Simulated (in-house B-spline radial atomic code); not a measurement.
# Hg⁴⁰⁺: binding energies from hole states

Aim: binding energies of the shells of Hg⁴⁰⁺, from runs with electrons taken out, set against the orbital energies of the parent.

The numbers are computed with in-house B-spline radial atomic code version 1 (Dirac-Hartree-Fock, average of configuration, Fermi nucleus, basis-set limit), except any that are marked as measured or tabulated.

### 1 What is computed

```
element       : mercury (Z = 80)
charge        : +40
electrons     : 40
configuration : [Kr] 4d4
Hamiltonian   : Dirac-Coulomb
nucleus       : Fermi, rms radius 5.465 fm
```

Outer shells as boxes (Hund's rule):

[Kr] 4d4
```
[Kr] core
4d [↑ ][↑ ][↑ ][↑ ][  ]
```

The boxes draw the filling by Hund's rule, which heavy ions in jj coupling don't follow; these runs average over all states of the configuration.

Input settings:

```ini
Z = 80
electrons = 40.0
configuration = [Kr] 4d4
hamiltonian = dirac
method = hf
spin_polarised = False
nucleus = fermi
rms_radius = 5.4648
mass_number = 202
atomic_mass = 201.970643604
speed_of_light = 137.035999084
```

The reference is known from an earlier run: -18656.629625 hartree in all. Up to eight levels, counted from the top:

| orbital | occupation | energy (eV) | <r> (bohr) |
| --- | --- | --- | --- |
| 3p3/2 | 4 | -4656.50 | 0.1834 |
| 3d3/2 | 4 | -4201.72 | 0.1598 |
| 3d5/2 | 6 | -4106.44 | 0.1643 |
| 4s1/2 | 2 | -2387.73 | 0.3661 |
| 4p1/2 | 2 | -2258.32 | 0.3632 |
| 4p3/2 | 4 | -2120.89 | 0.3859 |
| 4d3/2 | 1.6 | -1930.42 | 0.3752 |
| 4d5/2 | 2.4 | -1901.95 | 0.3818 |

### 2 The 1s hole

The settings differ from step 1 so:

```diff
@@ -1,4 +1,4 @@
 Z = 80
-electrons = 40.0
-configuration = [Kr] 4d4
+electrons = 39.0
+configuration = 1s1 2s2 2p6 3s2 3p6 3d10 4s2 4p6 4d4
 hamiltonian = dirac
```

Main fields of the result record, rounded:

```text
{
  "status": "converged",
  "iterations": 8,
  "energy [hartree]": {"total": -15518.3209512, "kinetic": 17795.2348264, "nuclear": -36935.4415131, "coulomb": 3852.17718362, "exact_exchange": -230.2914482},
  "breit [hartree]": {"gaunt": 12.78695, "retardation": -1.695796, "frequency_dependence": -0.2756592},
  "qed [hartree]": {"self_energy": 11.74932, "uehling": -2.333513, "wichmann_kroll": 0.1037764},
  "recoil [hartree]": 0.02829028,
  "total_with_corrections [hartree]": -15497.9575864,
  "orbitals [hartree, bohr; first row names the columns]": [
    ["name", "occ", "eps", "<r>"],
    ["1s1/2", 1.0, -3193.5542, 0.016556],
    ["2s1/2", 2.0, -631.95887, 0.068522],
    ["2p1/2", 2.0, -612.25373, 0.056151],
    ["2p3/2", 4.0, -537.34986, 0.064789],
    ["3s1/2", 2.0, -204.30028, 0.17589],
    ["3p1/2", 2.0, -194.66935, 0.16582],
    ["3p3/2", 4.0, -177.39295, 0.18071],
    ["3d3/2", 4.0, -160.61407, 0.1571],
    ["3d5/2", 6.0, -156.89316, 0.1617],
    ["4s1/2", 2.0, -91.100491, 0.36067],
    ["4p1/2", 2.0, -86.514487, 0.35668],
    ["4p3/2", 4.0, -81.187165, 0.37931],
    ["4d3/2", 1.6, -74.109853, 0.36793],
    ["4d5/2", 2.4, -72.989878, 0.37454]
  ],
  "sum_r [bohr^k]": {"-1": 461.7227, "1": 7.969478, "2": 2.48839},
  "energy_minus_base [hartree]": 3138.30867,
  "energy_minus_base_with_corrections [hartree]": 3121.54957
}
```

Wall time 0.6 s (1 thread, shared host).

energy_minus_base is the energy less that of the reference run.

Radial density 4πr²n(r) and radial functions P(r) = rR(r):

| r (bohr) | 4πr²n | 1s1/2 | 4d5/2 |
| --- | --- | --- | --- |
| 0.00129 | 9.728 | 2.4809 | 0.0000 |
| 0.00186 | 16.10 | 3.1925 | 0.0001 |
| 0.00268 | 25.53 | 4.0242 | 0.0004 |
| 0.00386 | 38.20 | 4.9266 | 0.0010 |
| 0.00556 | 52.69 | 5.7864 | 0.0029 |
| 0.00801 | 65.20 | 6.4026 | 0.0080 |
| 0.0115 | 71.13 | 6.5034 | 0.0211 |
| 0.0166 | 72.45 | 5.8389 | 0.0544 |
| 0.0240 | 85.14 | 4.3770 | 0.1327 |
| 0.0345 | 121.7 | 2.5625 | 0.2942 |
| 0.0497 | 149.9 | 1.0474 | 0.5810 |
| 0.0716 | 128.4 | 0.2620 | 0.9589 |
| 0.103 | 120.3 | 0.0348 | 1.1825 |
| 0.149 | 134.6 | -0.0004 | 0.7682 |
| 0.214 | 73.62 | -0.0024 | -0.4754 |
| 0.308 | 49.71 | 0.0001 | -1.7141 |
| 0.444 | 33.19 | 0.0009 | -1.6391 |
| 0.640 | 3.994 | 0.0003 | -0.6344 |
| 0.922 | 0.04873 | 0.0000 | -0.0811 |
| 1.33 | 2.645e-05 | 0.0000 | -0.0022 |

Clear maxima of the radial density (full grid of the record): 0.050, 0.15 bohr.

### 3 The 2s hole

The settings differ from step 2 so:

```diff
@@ -2,3 +2,3 @@
 electrons = 39.0
-configuration = 1s1 2s2 2p6 3s2 3p6 3d10 4s2 4p6 4d4
+configuration = 1s2 2s1 2p6 3s2 3p6 3d10 4s2 4p6 4d4
 hamiltonian = dirac
```

Result record:

```text
{
  "status": "converged",
  "iterations": 8,
  "energy [hartree]": {"total": -18040.8474787, "kinetic": 20839.4063946, "nuclear": -42592.6944172, "coulomb": 3980.21770903, "exact_exchange": -267.777165068},
  "breit [hartree]": {"gaunt": 23.51602, "retardation": -2.4894, "frequency_dependence": -0.5197495},
  "qed [hartree]": {"self_energy": 17.93267, "uehling": -3.689564, "wichmann_kroll": 0.1644362},
  "recoil [hartree]": 0.0303318,
  "total_with_corrections [hartree]": -18005.9027351,
  "orbitals [hartree, bohr; first row names the columns]": [
    ["name", "occ", "eps", "<r>"],
    ["1s1/2", 2.0, -3155.7442, 0.016591],
    ["2s1/2", 1.0, -627.91825, 0.069151],
    ["2p1/2", 2.0, -604.27363, 0.056713],
    ["2p3/2", 4.0, -531.79837, 0.065282],
    ["3s1/2", 2.0, -203.27172, 0.17653],
    ["3p1/2", 2.0, -193.45435, 0.16681],
    ["3p3/2", 4.0, -176.58355, 0.1815],
    ["3d3/2", 4.0, -160.41975, 0.15752],
    ["3d5/2", 6.0, -156.75653, 0.16205],
    ["4s1/2", 2.0, -90.804209, 0.36177],
    ["4p1/2", 2.0, -86.164247, 0.35813],
    ["4p3/2", 4.0, -80.946717, 0.38045],
    ["4d3/2", 1.6, -74.044546, 0.36842],
    ["4d5/2", 2.4, -72.941643, 0.37494]
  ],
  "sum_r [bohr^k]": {"-1": 532.4554, "1": 7.942894, "2": 2.497131},
  "energy_minus_base [hartree]": 615.782146,
  "energy_minus_base_with_corrections [hartree]": 613.604421
}
```

Wall time 0.54 s (1 thread, shared host).

### 4 The 2p1/2 hole

In configurations, a minus sign after the shell means j = l − 1/2 and a plus sign j = l + 1/2; the count of electrons follows.

The settings differ from step 3 so:

```diff
@@ -2,3 +2,3 @@
 electrons = 39.0
-configuration = 1s2 2s1 2p6 3s2 3p6 3d10 4s2 4p6 4d4
+configuration = 1s2 2s2 2p-1 2p+4 3s2 3p6 3d10 4s2 4p6 4d4
 hamiltonian = dirac
```

Result record:

```text
{
  "status": "converged",
  "iterations": 8,
  "energy [hartree]": {"total": -18064.4093726, "kinetic": 20875.0196133, "nuclear": -42631.9128773, "coulomb": 3960.99237875, "exact_exchange": -268.508487427},
  "breit [hartree]": {"gaunt": 22.55796, "retardation": -2.364458, "frequency_dependence": -0.5049055},
  "qed [hartree]": {"self_energy": 18.99092, "uehling": -3.89856, "wichmann_kroll": 0.173205},
  "recoil [hartree]": 0.03260193,
  "total_with_corrections [hartree]": -18029.4226093,
  "orbitals [hartree, bohr; first row names the columns]": [
    ["name", "occ", "eps", "<r>"],
    ["1s1/2", 2.0, -3159.3768, 0.016579],
    ["2s1/2", 2.0, -627.6634, 0.068897],
    ["2p1/2", 1.0, -607.15075, 0.05691],
    ["2p3/2", 4.0, -533.73398, 0.065171],
    ["3s1/2", 2.0, -203.6092, 0.17644],
    ["3p1/2", 2.0, -193.38736, 0.16662],
    ["3p3/2", 4.0, -176.80223, 0.1813],
    ["3d3/2", 4.0, -160.35535, 0.15755],
    ["3d5/2", 6.0, -156.89725, 0.16185],
    ["4s1/2", 2.0, -90.894804, 0.36147],
    ["4p1/2", 2.0, -86.155479, 0.3581],
    ["4p3/2", 4.0, -81.010368, 0.38016],
    ["4d3/2", 1.6, -74.030676, 0.36846],
    ["4d5/2", 2.4, -72.98342, 0.37468]
  ],
  "sum_r [bohr^k]": {"-1": 532.9486, "1": 7.949661, "2": 2.495773},
  "energy_minus_base [hartree]": 592.220252,
  "energy_minus_base_with_corrections [hartree]": 590.084547
}
```

Wall time 0.53 s (1 thread, shared host).

### 5 The 2p3/2 hole

The settings differ from step 4 so:

```diff
@@ -2,3 +2,3 @@
 electrons = 39.0
-configuration = 1s2 2s2 2p-1 2p+4 3s2 3p6 3d10 4s2 4p6 4d4
+configuration = 1s2 2s2 2p-2 2p+3 3s2 3p6 3d10 4s2 4p6 4d4
 hamiltonian = dirac
```

Result record:

```text
{
  "status": "converged",
  "iterations": 8,
  "energy [hartree]": {"total": -18135.9785416, "kinetic": 21128.4271831, "nuclear": -42970.1337323, "coulomb": 3976.14484833, "exact_exchange": -270.416840755},
  "breit [hartree]": {"gaunt": 23.32191, "retardation": -2.363867, "frequency_dependence": -0.4029281},
  "qed [hartree]": {"self_energy": 18.9352, "uehling": -3.920601, "wichmann_kroll": 0.1743396},
  "recoil [hartree]": 0.03216051,
  "total_with_corrections [hartree]": -18100.2023343,
  "orbitals [hartree, bohr; first row names the columns]": [
    ["name", "occ", "eps", "<r>"],
    ["1s1/2", 2.0, -3156.2211, 0.016584],
    ["2s1/2", 2.0, -626.89, 0.068946],
    ["2p1/2", 2.0, -605.43064, 0.056694],
    ["2p3/2", 3.0, -533.09027, 0.065544],
    ["3s1/2", 2.0, -203.49347, 0.17653],
    ["3p1/2", 2.0, -193.55271, 0.16673],
    ["3p3/2", 4.0, -176.54777, 0.18129],
    ["3d3/2", 4.0, -160.50315, 0.15742],
    ["3d5/2", 6.0, -156.69899, 0.1621],
    ["4s1/2", 2.0, -90.861034, 0.3616],
    ["4p1/2", 2.0, -86.191394, 0.35802],
    ["4p3/2", 4.0, -80.939971, 0.38044],
    ["4d3/2", 1.6, -74.069025, 0.36828],
    ["4d5/2", 2.4, -72.929578, 0.37498]
  ],
  "sum_r [bohr^k]": {"-1": 537.1766, "1": 7.945241, "2": 2.496932},
  "energy_minus_base [hartree]": 520.651083,
  "energy_minus_base_with_corrections [hartree]": 519.304822
}
```

Wall time 0.53 s (1 thread, shared host).

### 6 The 3s hole

The settings differ from step 5 so:

```diff
@@ -2,3 +2,3 @@
 electrons = 39.0
-configuration = 1s2 2s2 2p-2 2p+3 3s2 3p6 3d10 4s2 4p6 4d4
+configuration = 1s2 2s2 2p6 3s1 3p6 3d10 4s2 4p6 4d4
 hamiltonian = dirac
```

Result record:

```text
{
  "status": "converged",
  "iterations": 8,
  "energy [hartree]": {"total": -18458.9642821, "kinetic": 21405.25784, "nuclear": -43657.0387526, "coulomb": 4072.80411547, "exact_exchange": -279.987485015},
  "breit [hartree]": {"gaunt": 24.63569, "retardation": -2.587085, "frequency_dependence": -0.5065012},
  "qed [hartree]": {"self_energy": 18.76505, "uehling": -3.861236, "wichmann_kroll": 0.1718421},
  "recoil [hartree]": 0.03122198,
  "total_with_corrections [hartree]": -18422.3153063,
  "orbitals [hartree, bohr; first row names the columns]": [
    ["name", "occ", "eps", "<r>"],
    ["1s1/2", 2.0, -3146.9693, 0.016591],
    ["2s1/2", 2.0, -622.08713, 0.069206],
    ["2p1/2", 2.0, -599.03488, 0.056941],
    ["2p3/2", 4.0, -527.21505, 0.065544],
    ["3s1/2", 1.0, -202.4498, 0.17792],
    ["3p1/2", 2.0, -191.68456, 0.16781],
    ["3p3/2", 4.0, -175.04182, 0.18262],
    ["3d3/2", 4.0, -158.89716, 0.15885],
    ["3d5/2", 6.0, -155.34659, 0.16335],
    ["4s1/2", 2.0, -90.473369, 0.36254],
    ["4p1/2", 2.0, -85.818847, 0.35953],
    ["4p3/2", 4.0, -80.6345, 0.38184],
    ["4d3/2", 1.6, -73.731136, 0.3701],
    ["4d5/2", 2.4, -72.649239, 0.37655]
  ],
  "sum_r [bohr^k]": {"-1": 545.762, "1": 7.874575, "2": 2.489947},
  "energy_minus_base [hartree]": 197.665343,
  "energy_minus_base_with_corrections [hartree]": 197.19185
}
```

It took 0.54 s on 1 thread, shared host.

### 7 The 3p1/2 hole

The settings differ from step 6 so:

```diff
@@ -2,3 +2,3 @@
 electrons = 39.0
-configuration = 1s2 2s2 2p6 3s1 3p6 3d10 4s2 4p6 4d4
+configuration = 1s2 2s2 2p6 3s2 3p-1 3p+4 3d10 4s2 4p6 4d4
 hamiltonian = dirac
```

Result record:

```text
{
  "status": "converged",
  "iterations": 8,
  "energy [hartree]": {"total": -18469.3302924, "kinetic": 21419.732687, "nuclear": -43674.9147917, "coulomb": 4066.32682807, "exact_exchange": -280.475015729},
  "breit [hartree]": {"gaunt": 24.44499, "retardation": -2.56333, "frequency_dependence": -0.5076279},
  "qed [hartree]": {"self_energy": 19.0103, "uehling": -3.9094, "wichmann_kroll": 0.1738454},
  "recoil [hartree]": 0.03171041,
  "total_with_corrections [hartree]": -18432.6498046,
  "orbitals [hartree, bohr; first row names the columns]": [
    ["name", "occ", "eps", "<r>"],
    ["1s1/2", 2.0, -3147.6558, 0.016589],
    ["2s1/2", 2.0, -622.60052, 0.069135],
    ["2p1/2", 2.0, -599.13599, 0.05699],
    ["2p3/2", 4.0, -527.60145, 0.065527],
    ["3s1/2", 2.0, -202.01769, 0.17739],
    ["3p1/2", 1.0, -192.35434, 0.16838],
    ["3p3/2", 4.0, -175.44498, 0.18248],
    ["3d3/2", 4.0, -158.75275, 0.15875],
    ["3d5/2", 6.0, -155.55583, 0.16326],
    ["4s1/2", 2.0, -90.566547, 0.36269],
    ["4p1/2", 2.0, -85.755787, 0.35917],
    ["4p3/2", 4.0, -80.676999, 0.38169],
    ["4d3/2", 1.6, -73.743485, 0.37002],
    ["4d5/2", 2.4, -72.679279, 0.37638]
  ],
  "sum_r [bohr^k]": {"-1": 545.9862, "1": 7.881021, "2": 2.491305},
  "energy_minus_base [hartree]": 187.299333,
  "energy_minus_base_with_corrections [hartree]": 186.857352
}
```

Run time: 0.54 s. Hardware: 1 thread, shared host.

### 8 The 3p3/2 hole

The settings differ from step 7 so:

```diff
@@ -2,3 +2,3 @@
 electrons = 39.0
-configuration = 1s2 2s2 2p6 3s2 3p-1 3p+4 3d10 4s2 4p6 4d4
+configuration = 1s2 2s2 2p6 3s2 3p-2 3p+3 3d10 4s2 4p6 4d4
 hamiltonian = dirac
```

Result record:

```text
{
  "status": "converged",
  "iterations": 8,
  "energy [hartree]": {"total": -18485.7621316, "kinetic": 21478.2131622, "nuclear": -43757.7680771, "coulomb": 4075.14355395, "exact_exchange": -281.350770671},
  "breit [hartree]": {"gaunt": 24.60542, "retardation": -2.56289, "frequency_dependence": -0.4806948},
  "qed [hartree]": {"self_energy": 19.00056, "uehling": -3.915254, "wichmann_kroll": 0.1741435},
  "recoil [hartree]": 0.03157203,
  "total_with_corrections [hartree]": -18448.9092811,
  "orbitals [hartree, bohr; first row names the columns]": [
    ["name", "occ", "eps", "<r>"],
    ["1s1/2", 2.0, -3146.8659, 0.01659],
    ["2s1/2", 2.0, -622.2038, 0.069151],
    ["2p1/2", 2.0, -599.02955, 0.056936],
    ["2p3/2", 4.0, -527.06426, 0.065601],
    ["3s1/2", 2.0, -201.84856, 0.17743],
    ["3p1/2", 2.0, -191.91707, 0.16782],
    ["3p3/2", 3.0, -175.35802, 0.18329],
    ["3d3/2", 4.0, -158.87964, 0.15889],
    ["3d5/2", 6.0, -155.17529, 0.16336],
    ["4s1/2", 2.0, -90.529004, 0.36285],
    ["4p1/2", 2.0, -85.819535, 0.35955],
    ["4p3/2", 4.0, -80.595594, 0.38136],
    ["4d3/2", 1.6, -73.72004, 0.37015],
    ["4d5/2", 2.4, -72.627829, 0.37669]
  ],
  "sum_r [bohr^k]": {"-1": 547.0219, "1": 7.870369, "2": 2.488125},
  "energy_minus_base [hartree]": 170.867494,
  "energy_minus_base_with_corrections [hartree]": 170.597876
}
```

Run time: 0.54 s. Hardware: 1 thread, shared host.

### 9 What the holes cost

| hole | ΔSCF (eV) | with Breit, QED, recoil (eV) | −ε of the parent (eV) | −ε less ΔSCF (eV) |
| --- | --- | --- | --- | --- |
| 1s | 85397.7 | 84941.7 | 85461.4 | 63.67 |
| 2s | 16756.3 | 16697.0 | 16783.3 | 26.97 |
| 2p1/2 | 16115.1 | 16057.0 | 16146.8 | 31.70 |
| 2p3/2 | 14167.6 | 14131.0 | 14195.6 | 27.94 |
| 3s | 5378.75 | 5365.86 | 5385.98 | 7.24 |
| 3p1/2 | 5096.67 | 5084.65 | 5104.78 | 8.11 |
| 3p3/2 | 4649.54 | 4642.20 | 4656.50 | 6.95 |

**Reading.** Relaxation of the remaining electrons brings each binding energy under −ε, by 63.7 eV for 1s and 6.95 eV for 3p3/2. The difference of the 1s and 2p3/2 holes gives a Kα1 line at 70810.7 eV for this charge state (with Breit, QED and recoil). The spin-orbit splitting of the 2p hole is 1926.01 eV with those corrections. Values are for the free ion, measured from the vacuum level.
